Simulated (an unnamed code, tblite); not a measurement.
**(Br2In-mu-Cl)2 (In2Br4Cl2): spin states and exact exchange**

Is the singlet the ground state of (Br2In-mu-Cl)2 (In2Br4Cl2)? Other spin states are computed and compared level by level.

Method: as each input shows; program: unnamed code, Gaussian basis.

The runs, in order: triplet, at the geometry of the singlet (GFN1-xTB, GFN2-xTB, PBE0-D4/def2-TZVP, PBE-D4/def2-TZVP, r2SCAN-D4/def2-TZVP); the singlet's energies come from earlier runs.

4 further runs of the same task are left out: 4 set aside as unsound or not needed. Runs told in other sessions of the task aren't counted.

## 1. The structure

The geometry is that of the singlet, from an earlier relaxation (r2SCAN-D4/def2-SVP).

8 atoms, charge 0, spin multiplicity 1.

Bond lengths: In1–Br2 2.458 Å, In1–Br3 2.458 Å, In1–Cl4 2.545 Å, In1–Cl8 2.545 Å, Cl4–In5 2.545 Å, In5–Br6 2.458 Å, In5–Br7 2.458 Å, In5–Cl8 2.545 Å. Angles: Br2–In1–Br3 127.2°, Br2–In1–Cl4 108.8°, Br2–In1–Cl8 108.7°, Br3–In1–Cl4 108.7°, Br3–In1–Cl8 108.7°, Cl4–In1–Cl8 87.5°, In1–Cl4–In5 92.5°, Cl4–In5–Br6 108.7°, Cl4–In5–Br7 108.8°, Cl4–In5–Cl8 87.5°, Br6–In5–Br7 127.2°, Br6–In5–Cl8 108.8°, Br7–In5–Cl8 108.7°, In1–Cl8–In5 92.5°.

In takes a core potential in the def2 sets. No spin-orbit coupling is included.

## 2. Triplet at the fixed geometry, GFN1-xTB

Tight binding, by tblite at 300 K electronic temperature and without a spin-polarisation term:

```python
tblite.interface.Calculator('GFN1-xTB', numbers, positions, charge=0, uhf=2).singlepoint()
```

Energy -741.8543 eV.

## 3. Triplet at the fixed geometry, GFN2-xTB

Tight binding, by tblite at 300 K electronic temperature and without a spin-polarisation term:

```python
tblite.interface.Calculator('GFN2-xTB', numbers, positions, charge=0, uhf=2).singlepoint()
```

Energy -765.7732 eV.

## 4. Triplet at the fixed geometry, PBE0-D4/def2-TZVP

in.yaml reads:

```yaml
crystal:
  periodic: [false, false, false]
  atoms:
    - {symbol: In, position_ang: [-0.628260, -0.961270, -1.436241]}
    - {symbol: Br, position_ang: [-3.066004, -1.233733, -1.599234]}
    - {symbol: Br, position_ang: [1.072778, -1.833045, -2.982249]}
    - {symbol: Cl, position_ang: [-0.107277, 1.480350, -0.944151]}
    - {symbol: In, position_ang: [0.627080, 0.961553, 1.436452]}
    - {symbol: Br, position_ang: [-1.058638, 1.845704, 2.992134]}
    - {symbol: Br, position_ang: [3.067525, 1.218506, 1.584463]}
    - {symbol: Cl, position_ang: [0.092796, -1.478075, 0.948826]}
basis:
  gaussian: {orbitals: def2-TZVP}
magnetization: {spin_polarized: true, initial_magnetization: 2}
hamiltonian: {xc: pbe0, dispersion: d4}
scf: {omitted_lower_state_checks: [starts]}
output: {orbitals: {seedname: orbitals}}
```

Command:

```
> dft run in.yaml --threads 2 --pin off --events-out ev --progress --plain --max-ram 32768MiB --backend cuda --devices 0, --max-vram 18GiB
```

Output:

```text
Functional definition: PBE0
  name "PBE0"
  cite "Adamo & Barone, J. Chem. Phys. 110, 6158 (1999) doi:10.1063/1.478522"
  cite "Perdew, Burke & Ernzerhof, Phys. Rev. Lett. 77, 3865 (1996) doi:10.1103/PhysRevLett.77.3865"
  parent pbe
  parameter a = 0.25
  parameter kappa = 0.804
  parameter beta = 0.06672455060314922
  exchange = (1 - a)*pbe_x(kappa = kappa, mu = beta*pi^2/3) + a*exact_x
  correlation = pbe_c(beta = beta)
these checks for a lower state are left out or cut short: starts
2694 factors; integrals over basis functions are off by at most 8.7e-4 eV
mean field evaluation 1: about -315542.6598 eV, gradient 1.8e1 eV
mean field evaluation 2: about -315542.5140 eV, gradient 2.0e1 eV
mean field evaluation 4: about -315543.7528 eV, gradient 6.1e0 eV
mean field evaluation 8: about -315544.2480 eV, gradient 8.2e-1 eV
mean field evaluation 16: about -315544.2527 eV, gradient 1.3e-2 eV
mean field evaluation 32: about -315544.4906 eV, gradient 9.6e-6 eV
mean field -315544.49057171 eV, -11596.0461447728 hartree, gradient 9.6e-6 eV, S^2 2.006112; 0 other end points of the search recorded, 0 dependent functions left out
reference -315544.49061651 eV, -11596.0461464192 hartree; 109, 107 occupied and 257, 259 virtual orbitals, 2694 factors
Total energy: -315544.95248218 eV, -11596.0631196694 hartree
Checks for a lower state left out: starts
```

Run time: 11 s. Hardware: 1 × H100 (card shared with other runs) with 2 threads of AMD EPYC 7R13, shared host; peak host memory 1 GiB.

Report: HOMO -4.78 eV, LUMO -7.62 eV (over both spins; with the spin held, an empty level of the minority spin lies below the top filled one); ⟨S²⟩ 2.006 (pure: 2.00).

## 5. Triplet at the fixed geometry, PBE-D4/def2-TZVP

start.molden holds the orbitals of an earlier run on this state, given as this run's starting guess.

Edit in.yaml of step 4 so:

```diff
@@ -12,5 +12,5 @@
 basis:
-  gaussian: {orbitals: def2-TZVP}
+  gaussian: {orbitals: def2-TZVP, initial_orbitals: start.molden}
 magnetization: {spin_polarized: true, initial_magnetization: 2}
-hamiltonian: {xc: pbe0, dispersion: d4}
+hamiltonian: {xc: pbe, dispersion: d4}
 scf: {omitted_lower_state_checks: [starts]}
```

Same command.

Output:

```text
Functional definition: PBE
  name "PBE"
  cite "Perdew, Burke & Ernzerhof, Phys. Rev. Lett. 77, 3865 (1996) doi:10.1103/PhysRevLett.77.3865"
  parent pbe
  parameter kappa = 0.804
  parameter beta = 0.06672455060314922
  exchange = pbe_x(kappa = kappa, mu = beta*pi^2/3)
  correlation = pbe_c(beta = beta)
these checks for a lower state are left out or cut short: starts
2792 factors; their error is unknown
mean field evaluation 1: about -315532.9837 eV, gradient 1.4e1 eV
mean field evaluation 2: about -315533.2591 eV, gradient 4.4e-1 eV
mean field evaluation 4: about -315533.3022 eV, gradient 6.6e-1 eV
mean field evaluation 8: about -315533.3673 eV, gradient 1.1e-1 eV
mean field evaluation 16: about -315533.3676 eV, gradient 1.6e-5 eV
mean field -315533.36758854 eV, -11595.6373826806 hartree, gradient 1.7e-6 eV, S^2 2.001509; 0 other end points of the search recorded, 0 dependent functions left out
reference -315533.36764987 eV, -11595.6373849345 hartree; 109, 107 occupied and 257, 259 virtual orbitals, 2792 factors
Total energy: -315533.87804622 eV, -11595.6561416545 hartree
Checks for a lower state left out: starts
```

It took 16 s on 1 × H100 (card shared with other runs) with 2 threads of AMD EPYC 7R13, shared host; peak host memory 1.1 GiB.

Report: HOMO -3.94 eV, LUMO -7.67 eV (over both spins; with the spin held, an empty level of the minority spin lies below the top filled one); ⟨S²⟩ 2.002 (pure: 2.00).

## 6. Triplet at the fixed geometry, r2SCAN-D4/def2-TZVP

Edit in.yaml of step 5 so:

```diff
@@ -14,3 +14,3 @@
 magnetization: {spin_polarized: true, initial_magnetization: 2}
-hamiltonian: {xc: pbe, dispersion: d4}
+hamiltonian: {xc: r2scan, dispersion: d4}
 scf: {omitted_lower_state_checks: [starts]}
```

The command is unchanged.

Output (excerpt; [...] marks lines left out):

```text
Functional definition: r2SCAN
  name "r2SCAN"
  cite "Furness, Kaplan, Ning, Perdew & Sun, J. Phys. Chem. Lett. 11, 8208 (2020) doi:10.1021/acs.jpclett.0c02405"
  cite "Furness, Kaplan, Ning, Perdew & Sun, J. Phys. Chem. Lett. 11, 9248 (2020) doi:10.1021/acs.jpclett.0c03077"
  parent r2scan
[...]
2792 factors; their error is unknown
[...]
mean field -315586.21162139 eV, -11597.5793650690 hartree, gradient 1.9e-6 eV, S^2 2.003319; 0 other end points of the search recorded, 0 dependent functions left out
reference -315586.21164214 eV, -11597.5793658313 hartree; 109, 107 occupied and 257, 259 virtual orbitals, 2792 factors
Total energy: -315586.33972298 eV, -11597.5840727156 hartree
Checks for a lower state left out: starts
```

Wall time 13 s (1 × H100 (card shared with other runs) with 2 threads of AMD EPYC 7R13, shared host); peak host memory 1.2 GiB.

HOMO -3.93 eV, LUMO -7.95 eV (over both spins; with the spin held, an empty level of the minority spin lies below the top filled one); ⟨S²⟩ 2.003 (pure: 2.00).

## 7. Triplet less singlet, vertical

The singlet's energies are those of its earlier runs, whose logs aren't repeated here.

```tsv
level	triplet less singlet, vertical (kcal/mol)	time
GFN1-xTB	+85.0	-
GFN2-xTB	+75.5	-
PBE-D4/def2-TZVP	+83.4	23 s
r2SCAN-D4/def2-TZVP	+92.7	22 s
PBE0-D4/def2-TZVP	+98.7	18 s
```

Times add the two runs. Tight binding without a spin term can't rank spin states.

## 8. Summary of results

| quantity | value |
| --- | --- |
| triplet less singlet, vertical, functionals in def2-TZVP | +83.4 (PBE-D4) to +98.7 kcal/mol (PBE0-D4) |

In words: All functionals put the triplet above the singlet, over a spread of 15.4 kcal/mol. The checks for a lower triplet were left out, so another state of that spin may lie lower. These are electronic energies, without zero-point motion, entropy or surroundings.
